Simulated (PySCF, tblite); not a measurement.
**C₉H₈O: infrared bands and NMR shifts**

What infrared bands and NMR shifts should C₉H₈O (`C=CC(=O)c1ccccc1`) show?

The runs use tblite 0.8.0 and PySCF 2.14.0, with density-fitted response routines of our own; the level of theory stands in each step. All values are computed, except where a source is named. Atoms count from 0, in the outputs and in this text.

## Step 1: The starting structure

18 atoms, charge 0, multiplicity 1; geometry from: GFN2-xTB.

Bonds of the start (Å): C0–C1 1.33, C1–C2 1.48, C2–O3 1.22, C2–C4 1.49, C4–C5 1.40, C5–C6 1.38, C6–C7 1.39, C7–C8 1.39, C8–C9 1.38, C9–C4 1.39, C0–H10 1.08, C0–H11 1.08, C1–H12 1.08, C5–H13 1.08, C6–H14 1.08, C7–H15 1.08, C8–H16 1.08, C9–H17 1.08.

## Step 2: Infrared spectrum with GFN2-xTB

What the job is given:

```
{"job": {"kind": "ir", "xc": "GFN2-xTB", "basis": "xTB"}, "charge": 0, "multiplicity": 1}
C      3.548892    -0.685109     0.051356
C      2.225515    -0.781327     0.093276
C      1.380143     0.420081    -0.101502
O      1.883932     1.510105    -0.303045
C     -0.100889     0.272156    -0.046461
C     -0.852964     1.435163    -0.233701
C     -2.232087     1.404517    -0.201380
C     -2.889731     0.205037     0.019738
C     -2.157721    -0.955935     0.206215
C     -0.774997    -0.928207     0.174340
H      4.197371    -1.533732     0.188361
H      4.014091     0.271573    -0.125792
H      1.746916    -1.730628     0.270034
H     -0.322090     2.360128    -0.404244
H     -2.797261     2.312915    -0.347725
H     -3.969023     0.174338     0.046434
H     -2.668918    -1.891802     0.378644
H     -0.239940    -1.852956     0.323797
```

**Question.** This job is followed by: GIAO PBE0/pcSseg-1 NMR shielding, non-relativistic, gas phase. Predict these results of the whole session: strongest single infrared mode (GFN2-xTB); zero-point energy (GFN2-xTB); 13C shifts against TMS (PBE0/pcSseg-1, means over atoms taken as alike); 1H shifts against TMS (PBE0/pcSseg-1, means over atoms taken as alike); 17O shifts against H2O (PBE0/pcSseg-1).

**Answer**, as computed:

```
                                                               quantity                                                     value
                              strongest single infrared mode (GFN2-xTB)                                     1688 cm⁻¹, 172 km/mol
                                           zero-point energy (GFN2-xTB)                                             86.8 kcal/mol
13C shifts against TMS (PBE0/pcSseg-1, means over atoms taken as alike)       189.3, 141.5, 140.4, 139.3, 135.5, 134.1, 133.8 ppm
 1H shifts against TMS (PBE0/pcSseg-1, means over atoms taken as alike)                    8.60, 7.85, 7.81, 7.68, 7.35, 6.39 ppm
                                 17O shifts against H2O (PBE0/pcSseg-1)                                                 584.0 ppm
                               measured, and computed on the same scale  H12 δ 7.20, 7.68; H10 δ 5.81, 6.39; H11 δ 6.52, 7.35 ppm
```

What this shows: The lowest mode is imaginary (76i cm⁻¹), so the xTB geometry is not a minimum. The strongest single mode, at 1688 cm⁻¹, is carried by C2, O3, C1, C0. GFN2-xTB is a fitted tight-binding method: band positions and strengths are rough. Its intensities can rank the bands wrongly. C2 (ketone carbonyl carbon) lies farthest downfield among carbon, at 189.3 ppm; low-lying n→π* states of the double bond to the heteroatom give a large paramagnetic term (-246 ppm). At PBE0/pcSseg-1: The largest span, 1219 ppm, is at O3, where the paramagnetic term is -649 ppm. 3 measured 1H shifts can be compared: mean absolute error 0.63 ppm, mean signed error +0.63 ppm. Vibration, temperature and solvent are missing from the calculation, and it holds one conformer, so part of the miss against the measured shifts is not the functional's. NICS(1)zz of -28 ppm above the planar ring from C4 marks a diatropic (aromatic) ring current.

**Sources of the measured values.**

Pretsch, Buehlmann, Badertscher, Structure Determination of Organic Compounds, 4th ed. (2009) reports, for a solution: 1H shift of H12 against TMS 7.2 ppm; 1H shift of H10 against TMS 5.81 ppm; 1H shift of H11 against TMS 6.52 ppm.

One of the runs behind this, the PBE0/pcSseg-1 NMR shielding run (18 atoms in its input), took 27 s on one thread (processor not recorded).
